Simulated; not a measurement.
Program: an electronic-structure code.

input.yaml

```yaml
crystal:
  lattice:
    - [0.0, 4.3915, 4.3915]
    - [4.3915, 0.0, 4.3915]
    - [4.3915, 4.3915, 0.0]
  atoms:
    - { symbol: Mg, position: [0.00021753, 0.00019973, -0.00203819] }
    - { symbol: O, position: [0.25351903, 0.25348219, 0.24372029] }
    - { symbol: Mg, position: [7.6e-06, -2.792e-05, 0.49930695] }
    - { symbol: O, position: [0.24373374, 0.24362028, 0.76643431] }
    - { symbol: Mg, position: [0.00040814, 0.50113328, -0.00235506] }
    - { symbol: O, position: [0.25293545, 0.75169474, 0.24127275] }
    - { symbol: Mg, position: [-0.06651182, 0.5226242, 0.52094501] }
    - { symbol: O, position: [0.24011242, 0.75267377, 0.75465167] }
    - { symbol: Mg, position: [0.50115219, 0.0003815, -0.00233903] }
    - { symbol: O, position: [0.7516043, 0.2529106, 0.24137573] }
    - { symbol: Mg, position: [0.52258772, -0.06640775, 0.52092895] }
    - { symbol: O, position: [0.75267276, 0.24009458, 0.75467121] }
    - { symbol: Mg, position: [0.51830038, 0.51831836, -0.05455078] }
    - { symbol: O, position: [0.75515855, 0.75517084, 0.23474433] }
    - { symbol: Mg, position: [0.5238279, 0.52381245, 0.52160049] }
    - { symbol: O, position: [0.75264965, 0.75265005, 0.75420483] }
    - { symbol: Mg, position: [0.37166227, 0.37179559, 0.38828304] }
basis:
  ecutwfc: 420.0
kpoints:
  mp_grid: { grid: [2, 2, 2] }
hamiltonian:
  xc: pbe
  pseudopotentials: { kind: paw, paw: { folder: soft_1 } }
scf:
  occupations: { method: gaussian, width: 0.05 }
  lower_state_search: "off"
  max_iter: 77
neb:
  images: 7
  f_tol: 0.05
  initial_path: idpp
  max_iterations: 8
  optimiser: quickmin
  spring: 10.0
  final_atoms:
    - { symbol: Mg, position: [-0.0008603, 0.00261119, -0.00061401] }
    - { symbol: O, position: [0.24713327, 0.24512073, 0.26006726] }
    - { symbol: Mg, position: [-0.00042956, 0.00208891, 0.50016618] }
    - { symbol: O, position: [0.24680059, 0.24636704, 0.7475959] }
    - { symbol: Mg, position: [0.06671602, 0.48087417, -0.02296022] }
    - { symbol: O, position: [0.24870216, 0.75917334, 0.24827652] }
    - { symbol: Mg, position: [-3.238e-05, 0.50046655, 0.50052702] }
    - { symbol: O, position: [0.24591196, 0.76468882, 0.74430471] }
    - { symbol: Mg, position: [0.48004617, 0.05435976, -0.01780216] }
    - { symbol: O, position: [0.75394522, 0.23372842, 0.25942954] }
    - { symbol: Mg, position: [0.49875619, 0.00167377, 0.50001593] }
    - { symbol: O, position: [0.75958899, 0.24437728, 0.74744592] }
    - { symbol: Mg, position: [0.47686806, 0.47594439, -0.02472538] }
    - { symbol: O, position: [0.74657299, 0.75375778, 0.24647853] }
    - { symbol: Mg, position: [0.47904342, 0.47838424, 0.56356481] }
    - { symbol: O, position: [0.74819793, 0.76043544, 0.74556265] }
    - { symbol: Mg, position: [0.62875409, 0.61170666, 0.12456552] }
  order_check: true
```

Launched with:

```bash
$ dft run input.yaml --threads 1 --pin off --max-ram 3072MiB --backend cpu --events-out ev --progress --plain --runs-dir out
```

Problem. What happens when this is run?

Solution. The program refused the input.

```
Error: YAML parse error: error: line 40 column 14: unknown variant `quickmin`, expected one of quadratic_models, fire, lbfgs
  --> <input>:40:14
   |
38 |   initial_path: idpp
39 |   max_iterations: 8
40 |   optimiser: quickmin
   |              ^ unknown variant `quickmin`, expected one of quadratic_models, fire, lbfgs
41 |   spring: 10.0
42 |   final_atoms:
```

Run time: the PBE path search behind this (17 atoms in its input) lasted 0.02 s of wall time on one thread of Arm Neoverse V1. The host was shared, and the program was a development build.
